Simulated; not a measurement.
# CH₅AlClN: a spread of methods and bases

How do the results and run time of CH₅AlClN respond when the settings are drawn wide?

Computed with an electronic-structure code, Gaussian basis. Level: the settings change from run to run.

## 1. The molecule

An earlier PBE0-D4 in a triple-zeta def2 set relaxation fixed the geometry.

9 atoms, charge 0, spin multiplicity 1.

Atoms are counted from 1 here; the program's logs count them from 0.

Bond lengths: N1–C2 1.531 Å, N1–Al3 1.985 Å, N1–H5 1.011 Å, N1–H6 1.011 Å, C2–Al3 1.936 Å, C2–H7 1.087 Å, C2–H8 1.087 Å, Al3–Cl4 2.121 Å, Al3–H9 1.576 Å. Angles: C2–N1–Al3 65.3°, C2–N1–H5 114.3°, C2–N1–H6 113.3°, Al3–N1–H5 126.2°, Al3–N1–H6 120.0°, H5–N1–H6 109.2°, N1–C2–Al3 68.7°, N1–C2–H7 110.8°, N1–C2–H8 110.2°, Al3–C2–H7 124.2°, Al3–C2–H8 122.1°, H7–C2–H8 110.5°, N1–Al3–C2 45.9°, N1–Al3–Cl4 109.0°, N1–Al3–H9 114.8°, C2–Al3–Cl4 116.9°, C2–Al3–H9 123.2°, Cl4–Al3–H9 119.7°.

## 2. B2PLYP/def2-TZVPP

This run has a grid of angular degree 11, the search for lower states set to light.

Contents of in.yaml:

```yaml
crystal:
  periodic: [false, false, false]
  atoms:
    - {symbol: N, position_ang: [-0.260172, 0.870775, -0.184481]}
    - {symbol: C, position_ang: [0.472421, -0.298668, -0.847589]}
    - {symbol: Al, position_ang: [0.091748, -0.673049, 1.013030]}
    - {symbol: Cl, position_ang: [-1.743196, -1.648147, 1.439958]}
    - {symbol: H, position_ang: [0.249863, 1.743105, -0.198123]}
    - {symbol: H, position_ang: [-1.188794, 1.022337, -0.554682]}
    - {symbol: H, position_ang: [-0.103929, -0.693285, -1.679897]}
    - {symbol: H, position_ang: [1.456888, 0.018024, -1.183260]}
    - {symbol: H, position_ang: [1.113670, -0.387392, 2.178044]}
basis:
  gaussian: {orbitals: def2-TZVPP, final_grid: {core_spheres: 5, valence_spheres: 4, degree: 11}}
hamiltonian: {xc: {name: B2PLYP}}
scf: {lower_state_search: light}
output: {forces: true}
```

Command:

```
$ dft run in.yaml --threads 2 --pin off --events-out ev --progress --plain --max-ram 4352MiB
```

Log (excerpt; [...] marks lines left out):

```text
Functional definition: B2PLYP
  name "B2PLYP"
  cite "Grimme, J. Chem. Phys. 124, 034108 (2006) doi:10.1063/1.2148954"
  cite "Becke, Phys. Rev. A 38, 3098 (1988) doi:10.1103/PhysRevA.38.3098"
  cite "Lee, Yang & Parr, Phys. Rev. B 37, 785 (1988) doi:10.1103/PhysRevB.37.785"
[...]
1259 factors; integrals over basis functions are off by at most 1.2e-3 eV
[...]
mean field -21716.94948554 eV, -798.0831733164 hartree, gradient 4.4e-6 eV, S^2 0.000000; 0 other end points of the search recorded, 0 dependent functions left out
12 core orbitals not correlated: weight in the atoms' cores, before any rotation towards them, 1.000 or more for the frozen orbitals, at most 0.000 for the correlated occupied ones
reference -21716.94961425 eV, -798.0831780467 hartree; 12, 12 occupied and 192, 192 virtual orbitals, 1259 factors
second order -21.68794179 eV of doubles, -0.00000000 eV of singles
[...]
Total energy: -21722.80535854 eV, -798.2983726799 hartree
Atom 0 at    -0.260172     0.870775    -0.184481 Å, force    -0.137807     0.223372     0.101081 eV/Å
Atom 1 at     0.472421    -0.298668    -0.847589 Å, force     0.188144    -0.270622    -0.300372 eV/Å
Atom 2 at     0.091748    -0.673049     1.013030 Å, force     0.128032     0.061050     0.149942 eV/Å
Atom 3 at    -1.743196    -1.648147     1.439958 Å, force    -0.084998    -0.065798     0.026069 eV/Å
Atom 4 at     0.249863     1.743105    -0.198123 Å, force    -0.073506     0.006197    -0.052219 eV/Å
Atom 5 at    -1.188794     1.022337    -0.554682 Å, force     0.079217     0.033190     0.041599 eV/Å
Atom 6 at    -0.103929    -0.693285    -1.679897 Å, force     0.073001     0.075663     0.113527 eV/Å
Atom 7 at     1.456888     0.018024    -1.183260 Å, force    -0.087999    -0.021519     0.014868 eV/Å
Atom 8 at     1.113670    -0.387392     2.178044 Å, force    -0.084083    -0.041534    -0.094495 eV/Å
Dipole moment:     0.180434     0.659934    -0.552051 e Å
```

Wall time 8.5 s (2 threads of Arm Neoverse V2, shared host); peak memory 0.62 GiB.

Largest force 0.446 eV/Å, dipole 4.22 D.

## 3. rPW86-PBE/STO-3G

This run has multiplicity 3, D4 dispersion, relativity set to scalar.

Edit in.yaml of step 2 so:

```diff
@@ -13,5 +13,5 @@
 basis:
-  gaussian: {orbitals: def2-TZVPP, final_grid: {core_spheres: 5, valence_spheres: 4, degree: 11}}
-hamiltonian: {xc: {name: B2PLYP}}
-scf: {lower_state_search: light}
+  gaussian: {orbitals: STO-3G}
+magnetization: {spin_polarized: true, initial_magnetization: 2}
+hamiltonian: {xc: {name: rPW86-PBE}, dispersion: d4, pseudopotentials: {relativity: scalar}}
 output: {forces: true}
```

Same command.

Log (excerpt; [...] marks lines left out):

```text
Functional definition: rPW86-PBE
  name "rPW86-PBE"
  cite "Murray, Lee & Langreth, J. Chem. Theory Comput. 5, 2754 (2009) doi:10.1021/ct900365q"
  cite "Perdew, Burke & Ernzerhof, Phys. Rev. Lett. 77, 3865 (1996) doi:10.1103/PhysRevLett.77.3865"
  parent pbe
[...]
400 factors; integrals over basis functions are off by at most 5.1e-5 eV
[...]
mean field -21535.04366609 eV, -791.3982577519 hartree, gradient 2.9e-5 eV, S^2 2.002401; 6 other end points of the search recorded, 0 dependent functions left out
[...]
reference -21535.04373716 eV, -791.3982603635 hartree; 25, 23 occupied and 8, 10 virtual orbitals, 400 factors
Total energy: -21535.24848306 eV, -791.4057846367 hartree
Relativity: scalar
Atom 0 at    -0.260172     0.870775    -0.184481 Å, force     0.243187    -1.787683     1.804817 eV/Å
Atom 1 at     0.472421    -0.298668    -0.847589 Å, force     1.686579     1.077521    -6.045690 eV/Å
Atom 2 at     0.091748    -0.673049     1.013030 Å, force     1.388349    -2.061603     3.687663 eV/Å
Atom 3 at    -1.743196    -1.648147     1.439958 Å, force    -3.366211    -0.919355     0.986349 eV/Å
Atom 4 at     0.249863     1.743105    -0.198123 Å, force     1.522477     2.602564     0.114123 eV/Å
Atom 5 at    -1.188794     1.022337    -0.554682 Å, force    -2.254669     0.224203    -0.899574 eV/Å
Atom 6 at    -0.103929    -0.693285    -1.679897 Å, force    -0.537715    -0.783000    -0.178251 eV/Å
Atom 7 at     1.456888     0.018024    -1.183260 Å, force     0.837242     0.538162    -0.020394 eV/Å
Atom 8 at     1.113670    -0.387392     2.178044 Å, force     0.480761     1.109191     0.550956 eV/Å
Dipole moment:     0.272081     0.906672    -0.727609 e Å
```

It took 4.7 s on 2 threads of Arm Neoverse V2, shared host.

Largest force 6.368 eV/Å, dipole 5.73 D, ⟨S²⟩ 2.002.

## 4. PBE/STO-3G

Options: unrestricted orbitals.

Edit in.yaml of step 3 so:

```diff
@@ -14,4 +14,3 @@
   gaussian: {orbitals: STO-3G}
-magnetization: {spin_polarized: true, initial_magnetization: 2}
-hamiltonian: {xc: {name: rPW86-PBE}, dispersion: d4, pseudopotentials: {relativity: scalar}}
-output: {forces: true}
+magnetization: {spin_polarized: true, initial_magnetization: 0}
+hamiltonian: {xc: {name: PBE}}
```

The command is unchanged.

Log:

```text
Functional definition: PBE
  name "PBE"
  cite "Perdew, Burke & Ernzerhof, Phys. Rev. Lett. 77, 3865 (1996) doi:10.1103/PhysRevLett.77.3865"
  parent pbe
  parameter kappa = 0.804
  parameter beta = 0.06672455060314922
  exchange = pbe_x(kappa = kappa, mu = beta*pi^2/3)
  correlation = pbe_c(beta = beta)
400 factors; integrals over basis functions are off by at most 5.1e-5 eV
mean field evaluation 1: about -21466.6485 eV, gradient 1.8e1 eV
mean field evaluation 2: about -21466.2958 eV, gradient 2.0e1 eV
mean field evaluation 4: about -21468.9996 eV, gradient 8.4e-1 eV
mean field evaluation 8: about -21468.9340 eV, gradient 1.8e-2 eV
mean field -21468.93397558 eV, -788.9687714364 hartree, gradient 1.8e-5 eV, S^2 0.000000; 0 other end points of the search recorded, 0 dependent functions left out
reference -21468.93399869 eV, -788.9687722857 hartree; 24, 24 occupied and 9, 9 virtual orbitals, 400 factors
Total energy: -21468.93399869 eV, -788.9687722857 hartree
```

It took 0.75 s on 2 threads of Arm Neoverse V2, shared host.

⟨S²⟩ 0.000.

## 5. B97M-V/6-31G*

Set apart from the defaults: charge -1, multiplicity 2, relativity set to none.

Edit in.yaml of step 4 so:

```diff
@@ -13,4 +13,6 @@
 basis:
-  gaussian: {orbitals: STO-3G}
-magnetization: {spin_polarized: true, initial_magnetization: 0}
-hamiltonian: {xc: {name: PBE}}
+  gaussian: {orbitals: "6-31G*"}
+total_charge: -1
+magnetization: {spin_polarized: true, initial_magnetization: 1}
+hamiltonian: {xc: {name: B97M-V}, pseudopotentials: {relativity: none}}
+output: {forces: true}
```

The command is unchanged.

Log (excerpt; [...] marks lines left out):

```text
Functional definition: B97M-V
  name "B97M-V"
  cite "Mardirossian & Head-Gordon, J. Chem. Phys. 142, 074111 (2015) doi:10.1063/1.4907719"
  cite "Becke, J. Chem. Phys. 107, 8554 (1997) doi:10.1063/1.475007"
  cite "Vydrov & Van Voorhis, J. Chem. Phys. 133, 244103 (2010) doi:10.1063/1.3521275"
  # Of w^i u^j: cxij and so on, Table III.
[...]
  gx(w, u) = cx00 + cx01*u + cx02*u^2 + (cx10 + cx11*u)*w
  gss(w, u) = css00 + css02*u^2 + css10*w + (css32*w^3 + css42*w^4)*u^2
  gos(w, u) = cos00 + cos01*u + cos03*u^3 + cos10*w + cos32*w^3*u^2
[...]
      + integral(e_c_pw_mod_opposite_spin*gos(b97_w_opposite, b97_u_opposite)) + vv10(b, c)
1002 factors; their error is unknown
[...]
mean field -21722.16728122 eV, -798.2749237710 hartree, gradient 3.0e-5 eV, S^2 0.752102; 2 other end points of the search recorded, 0 dependent functions left out
[...]
reference -21722.16734887 eV, -798.2749262572 hartree; 25, 24 occupied and 53, 54 virtual orbitals, 1002 factors
Total energy: -21722.16734887 eV, -798.2749262572 hartree
Atom 0 at    -0.260172     0.870775    -0.184481 Å, force    -0.114426    -0.252712     0.037588 eV/Å
Atom 1 at     0.472421    -0.298668    -0.847589 Å, force     0.162941    -0.301264    -0.144690 eV/Å
Atom 2 at     0.091748    -0.673049     1.013030 Å, force     1.496032    -0.628491     0.213802 eV/Å
Atom 3 at    -1.743196    -1.648147     1.439958 Å, force    -1.170685    -0.297546     0.209653 eV/Å
Atom 4 at     0.249863     1.743105    -0.198123 Å, force     0.409791     0.871491     0.114622 eV/Å
Atom 5 at    -1.188794     1.022337    -0.554682 Å, force    -0.877804     0.290550    -0.424629 eV/Å
Atom 6 at    -0.103929    -0.693285    -1.679897 Å, force    -0.037404     0.026574    -0.151535 eV/Å
Atom 7 at     1.456888     0.018024    -1.183260 Å, force     0.063785     0.039127    -0.097383 eV/Å
Atom 8 at     1.113670    -0.387392     2.178044 Å, force     0.067769     0.252269     0.242572 eV/Å
Dipole moment:    -0.401123     0.526529    -0.760170 e Å
```

Run time: 12 s. Hardware: 2 threads of Arm Neoverse V2, shared host; peak memory 0.29 GiB.

Largest force 1.637 eV/Å, ⟨S²⟩ 0.752.

## 6. CAM-B3LYP/ANO-RCC-VTZP

Set apart from the defaults: D3(BJ) dispersion.

Edit in.yaml of step 5 so:

```diff
@@ -13,6 +13,3 @@
 basis:
-  gaussian: {orbitals: "6-31G*"}
-total_charge: -1
-magnetization: {spin_polarized: true, initial_magnetization: 1}
-hamiltonian: {xc: {name: B97M-V}, pseudopotentials: {relativity: none}}
-output: {forces: true}
+  gaussian: {orbitals: ANO-RCC-VTZP}
+hamiltonian: {xc: {name: CAM-B3LYP}, dispersion: d3bj}
```

The command is unchanged.

Log (excerpt; [...] marks lines left out):

```text
Functional definition: CAM-B3LYP
  name "CAM-B3LYP"
  cite "Yanai, Tew & Handy, Chem. Phys. Lett. 393, 51 (2004) doi:10.1016/j.cplett.2004.06.011"
  cite "Iikura, Tsuneda, Yanai & Hirao, J. Chem. Phys. 115, 3540 (2001) doi:10.1063/1.1383587"
  cite "Becke, Phys. Rev. A 38, 3098 (1988) doi:10.1103/PhysRevA.38.3098"
  cite "Lee, Yang & Parr, Phys. Rev. B 37, 785 (1988) doi:10.1103/PhysRevB.37.785"
  cite "Vosko, Wilk & Nusair, Can. J. Phys. 58, 1200 (1980) doi:10.1139/p80-159"
[...]
  # Exact exchange under (alpha + beta erf(omega r))/r, Becke's under what is left of 1/r.
[...]
1464 factors; their error is unknown
407 factors; integrals over basis functions are off by at most 2.1e-5 eV
[...]
mean field -21783.34601457 eV, -800.5232007531 hartree, gradient 3.0e-5 eV, S^2 0.000000; 0 other end points of the search recorded, 0 dependent functions left out
reference -21783.34616394 eV, -800.5232062423 hartree; 24, 24 occupied and 174, 174 virtual orbitals, 1464 factors
Total energy: -21783.50205169 eV, -800.5289350116 hartree
Relativity: scalar
```

It took 8 s on 2 threads of Arm Neoverse V2, shared host; peak memory 0.54 GiB.

## 7. wB97M-V/aug-cc-pVTZ

Set apart from the defaults: unrestricted orbitals.

Edit in.yaml of step 6 so:

```diff
@@ -13,3 +13,5 @@
 basis:
-  gaussian: {orbitals: ANO-RCC-VTZP}
-hamiltonian: {xc: {name: CAM-B3LYP}, dispersion: d3bj}
+  gaussian: {orbitals: aug-cc-pVTZ}
+magnetization: {spin_polarized: true, initial_magnetization: 0}
+hamiltonian: {xc: {name: wB97M-V}}
+output: {forces: true}
```

Launched as before.

Log (excerpt; [...] marks lines left out):

```text
Functional definition: wB97M-V
  name "wB97M-V"
  cite "Mardirossian & Head-Gordon, J. Chem. Phys. 144, 214110 (2016) doi:10.1063/1.4952647"
  cite "Becke, J. Chem. Phys. 107, 8554 (1997) doi:10.1063/1.475007"
  cite "Vydrov & Van Voorhis, J. Chem. Phys. 133, 244103 (2010) doi:10.1063/1.3521275"
  # Of w^i u^j: cxij and so on, Table III.
[...]
  gx(w, u) = 1 - cx + cx01*u + cx10*w
  gss(w, u) = css00 + css04*u^4 + css10*w + css20*w^2 + css43*w^4*u^3
  gos(w, u) = cos00 + cos10*w + (cos20 + cos21*u)*w^2 + (cos60 + cos61*u)*w^6
[...]
      + integral(e_c_pw_mod_opposite_spin*gos(b97_w_opposite, b97_u_opposite)) + vv10(b, c)
1427 factors; their error is unknown
510 factors; integrals over basis functions are off by at most 2.0e-5 eV
[...]
Total energy: -21729.63357982 eV, -798.5493051837 hartree
Atom 0 at    -0.260172     0.870775    -0.184481 Å, force    -0.134538     0.269678     0.048406 eV/Å
Atom 1 at     0.472421    -0.298668    -0.847589 Å, force     0.149955    -0.205711    -0.204692 eV/Å
Atom 2 at     0.091748    -0.673049     1.013030 Å, force     0.245037     0.031464     0.135008 eV/Å
Atom 3 at    -1.743196    -1.648147     1.439958 Å, force    -0.142251    -0.072774     0.021457 eV/Å
Atom 4 at     0.249863     1.743105    -0.198123 Å, force    -0.033792    -0.035086    -0.016984 eV/Å
Atom 5 at    -1.188794     1.022337    -0.554682 Å, force     0.043110     0.006287     0.004922 eV/Å
Atom 6 at    -0.103929    -0.693285    -1.679897 Å, force     0.047287     0.048415     0.073219 eV/Å
Atom 7 at     1.456888     0.018024    -1.183260 Å, force    -0.096670    -0.016167     0.026169 eV/Å
Atom 8 at     1.113670    -0.387392     2.178044 Å, force    -0.078137    -0.026107    -0.087506 eV/Å
Dipole moment:     0.197457     0.658751    -0.550182 e Å
```

Wall time 44 s (2 threads of Arm Neoverse V2, shared host); peak memory 1.3 GiB.

Largest force 0.327 eV/Å, dipole 4.23 D, ⟨S²⟩ 0.000.

## 8. PBEsol/aug-pcseg-2

Set apart from the defaults: atoms shaken by 0.03 Å, the search for lower states set to full.

Contents of in.yaml:

```yaml
crystal:
  periodic: [false, false, false]
  atoms:
    - {symbol: N, position_ang: [-0.218874, 0.890378, -0.183963]}
    - {symbol: C, position_ang: [0.502257, -0.275672, -0.842137]}
    - {symbol: Al, position_ang: [0.150741, -0.628255, 1.018805]}
    - {symbol: Cl, position_ang: [-1.761931, -1.674081, 1.423832]}
    - {symbol: H, position_ang: [0.203609, 1.819704, -0.220316]}
    - {symbol: H, position_ang: [-1.167278, 1.057737, -0.609410]}
    - {symbol: H, position_ang: [-0.056097, -0.706744, -1.662143]}
    - {symbol: H, position_ang: [1.420896, 0.064384, -1.226233]}
    - {symbol: H, position_ang: [1.120785, -0.342516, 2.194121]}
basis:
  gaussian: {orbitals: aug-pcseg-2}
hamiltonian: {xc: {name: PBEsol}}
scf: {lower_state_search: full}
```

Launched as before.

Log:

```text
Functional definition: PBEsol
  name "PBEsol"
  cite "Perdew et al., Phys. Rev. Lett. 100, 136406 (2008) doi:10.1103/PhysRevLett.100.136406"
  cite "Perdew, Burke & Ernzerhof, Phys. Rev. Lett. 77, 3865 (1996) doi:10.1103/PhysRevLett.77.3865"
  parent pbesol
  exchange = pbesol_x
  correlation = pbesol_c
1328 factors; their error is unknown
mean field evaluation 1: about -21663.8006 eV, gradient 7.8e1 eV
mean field evaluation 2: about -21618.2900 eV, gradient 1.5e2 eV
mean field evaluation 4: about -21676.9418 eV, gradient 1.2e1 eV
mean field evaluation 8: about -21677.2681 eV, gradient 3.0e-1 eV
mean field evaluation 16: about -21677.2247 eV, gradient 2.3e-4 eV
mean field -21677.22467085 eV, -796.6233133030 hartree, gradient 6.4e-5 eV, S^2 0.000000; 0 other end points of the search recorded, 0 dependent functions left out
reference -21677.22474010 eV, -796.6233158479 hartree; 24, 24 occupied and 283, 283 virtual orbitals, 1328 factors
Total energy: -21677.22474010 eV, -796.6233158479 hartree
```

Run time: 6 s. Hardware: 2 threads of Arm Neoverse V2, shared host; peak memory 0.58 GiB.

## 9. LC-wPBE/6-31G*

This run has multiplicity 3.

Contents of in.yaml:

```yaml
crystal:
  periodic: [false, false, false]
  atoms:
    - {symbol: N, position_ang: [-0.260172, 0.870775, -0.184481]}
    - {symbol: C, position_ang: [0.472421, -0.298668, -0.847589]}
    - {symbol: Al, position_ang: [0.091748, -0.673049, 1.013030]}
    - {symbol: Cl, position_ang: [-1.743196, -1.648147, 1.439958]}
    - {symbol: H, position_ang: [0.249863, 1.743105, -0.198123]}
    - {symbol: H, position_ang: [-1.188794, 1.022337, -0.554682]}
    - {symbol: H, position_ang: [-0.103929, -0.693285, -1.679897]}
    - {symbol: H, position_ang: [1.456888, 0.018024, -1.183260]}
    - {symbol: H, position_ang: [1.113670, -0.387392, 2.178044]}
basis:
  gaussian: {orbitals: "6-31G*"}
magnetization: {spin_polarized: true, initial_magnetization: 2}
hamiltonian: {xc: {name: LC-wPBE}}
output: {forces: true}
```

Same command.

Log (excerpt; [...] marks lines left out):

```text
Functional definition: LC-wPBE
  name "LC-wPBE"
  cite "Vydrov & Scuseria, J. Chem. Phys. 125, 234109 (2006) doi:10.1063/1.2409292"
  cite "Heyd & Scuseria, J. Chem. Phys. 120, 7274 (2004) doi:10.1063/1.1668634"
  cite "Ernzerhof & Perdew, J. Chem. Phys. 109, 3313 (1998) doi:10.1063/1.476928"
  cite "Perdew, Burke & Ernzerhof, Phys. Rev. Lett. 77, 3865 (1996) doi:10.1103/PhysRevLett.77.3865"
  parent pbe
[...]
1002 factors; their error is unknown
310 factors; integrals over basis functions are off by at most 1.4e-5 eV
[...]
mean field -21715.72505864 eV, -798.0381764578 hartree, gradient 2.9e-5 eV, S^2 2.005176; 4 other end points of the search recorded, 0 dependent functions left out
[...]
reference -21715.72505865 eV, -798.0381764581 hartree; 25, 23 occupied and 53, 55 virtual orbitals, 1002 factors
Total energy: -21715.72505865 eV, -798.0381764581 hartree
Atom 0 at    -0.260172     0.870775    -0.184481 Å, force     0.743599    -1.502017    -2.009049 eV/Å
Atom 1 at     0.472421    -0.298668    -0.847589 Å, force    -0.862289     5.324814    -4.322616 eV/Å
Atom 2 at     0.091748    -0.673049     1.013030 Å, force     0.713246    -3.724992     4.643098 eV/Å
Atom 3 at    -1.743196    -1.648147     1.439958 Å, force    -0.797044     0.556835    -0.163320 eV/Å
Atom 4 at     0.249863     1.743105    -0.198123 Å, force     0.482547     0.131587     0.520435 eV/Å
Atom 5 at    -1.188794     1.022337    -0.554682 Å, force    -0.520995    -0.222494     0.109814 eV/Å
Atom 6 at    -0.103929    -0.693285    -1.679897 Å, force    -0.267401    -0.974029     0.552627 eV/Å
Atom 7 at     1.456888     0.018024    -1.183260 Å, force     0.533905    -0.575134     0.714581 eV/Å
Atom 8 at     1.113670    -0.387392     2.178044 Å, force    -0.025569     0.985431    -0.045569 eV/Å
Dipole moment:     0.103690     1.540262    -1.420873 e Å
```

Wall time 4 s (2 threads of Arm Neoverse V2, shared host).

Largest force 6.912 eV/Å, dipole 10.08 D, ⟨S²⟩ 2.005.

## 10. r2SCAN50/def2-SVP

Options: D3(BJ) dispersion.

Edit in.yaml of step 9 so:

```diff
@@ -13,5 +13,3 @@
 basis:
-  gaussian: {orbitals: "6-31G*"}
-magnetization: {spin_polarized: true, initial_magnetization: 2}
-hamiltonian: {xc: {name: LC-wPBE}}
-output: {forces: true}
+  gaussian: {orbitals: def2-SVP}
+hamiltonian: {xc: {name: r2SCAN50}, dispersion: d3bj}
```

The command is unchanged.

Log (excerpt; [...] marks lines left out):

```text
Warning: the engine holds no damping parameters fitted to this dispersion correction and functional, so the run takes those fitted to r2scan50 beside the three-body term, which d3bj leaves out (hamiltonian.dispersion, under Limitations)
Functional definition: r2SCAN50
  name "r2SCAN50"
  cite "Bursch, Neugebauer, Ehlert & Grimme, J. Chem. Phys. 156, 134105 (2022) doi:10.1063/5.0086040"
  cite "Furness, Kaplan, Ning, Perdew & Sun, J. Phys. Chem. Lett. 11, 8208 (2020) doi:10.1021/acs.jpclett.0c02405"
  cite "Furness, Kaplan, Ning, Perdew & Sun, J. Phys. Chem. Lett. 11, 9248 (2020) doi:10.1021/acs.jpclett.0c03077"
  parent r2scan
[...]
866 factors; integrals over basis functions are off by at most 1.3e-3 eV
[...]
mean field -21718.26945941 eV, -798.1316814614 hartree, gradient 4.3e-5 eV, S^2 0.000000; 0 other end points of the search recorded, 0 dependent functions left out
reference -21718.26946570 eV, -798.1316816926 hartree; 24, 24 occupied and 65, 65 virtual orbitals, 866 factors
Total energy: -21718.33754575 eV, -798.1341835883 hartree
```

Run time: 2.6 s. Hardware: 2 threads of Arm Neoverse V2, shared host.

## 11. The runs in one table

```csv
level,charge,multiplicity,geometry,functions,energy (eV),time
B2PLYP/def2-TZVPP,0,1,relaxed,216,-21722.805,8.5 s
rPW86-PBE/STO-3G,0,3,relaxed,33,-21535.248,4.7 s
PBE/STO-3G,0,1,relaxed,33,-21468.934,0.75 s
B97M-V/6-31G*,-1,2,relaxed,78,-21722.167,12 s
CAM-B3LYP/ANO-RCC-VTZP,0,1,relaxed,198,-21783.502,8 s
wB97M-V/aug-cc-pVTZ,0,1,relaxed,307,-21729.634,44 s
PBEsol/aug-pcseg-2,0,1,shaken,307,-21677.225,6 s
LC-wPBE/6-31G*,0,3,relaxed,78,-21715.725,4 s
r2SCAN50/def2-SVP,0,1,relaxed,89,-21718.338,2.6 s
```

## 12. Results

```
                                         quantity                      value
                                             runs                          9
                                         quickest         PBE/STO-3G, 0.75 s
                                          slowest  wB97M-V/aug-cc-pVTZ, 44 s
spread of total energies, same state and geometry                   314.6 eV
                  dipole, same state and geometry             4.22 to 4.23 D
```

**Reading.** wB97M-V/aug-cc-pVTZ took 59 times as long as PBE/STO-3G. The jobs differ in tasks and options as well as level. Total energies at one charge and spin differ by 315 eV between levels, so only differences within one level mean anything. Some of these runs are scalar-relativistic and others not, which shifts the totals of all-electron atoms past neon by eV; core potentials, where a basis has them, take the core out of the total altogether. At the PBE0-D4/def2-TZVP geometry and in the same state, runs without warnings or point charges leave forces up to 0.45 eV/Å (B2PLYP/def2-TZVPP).
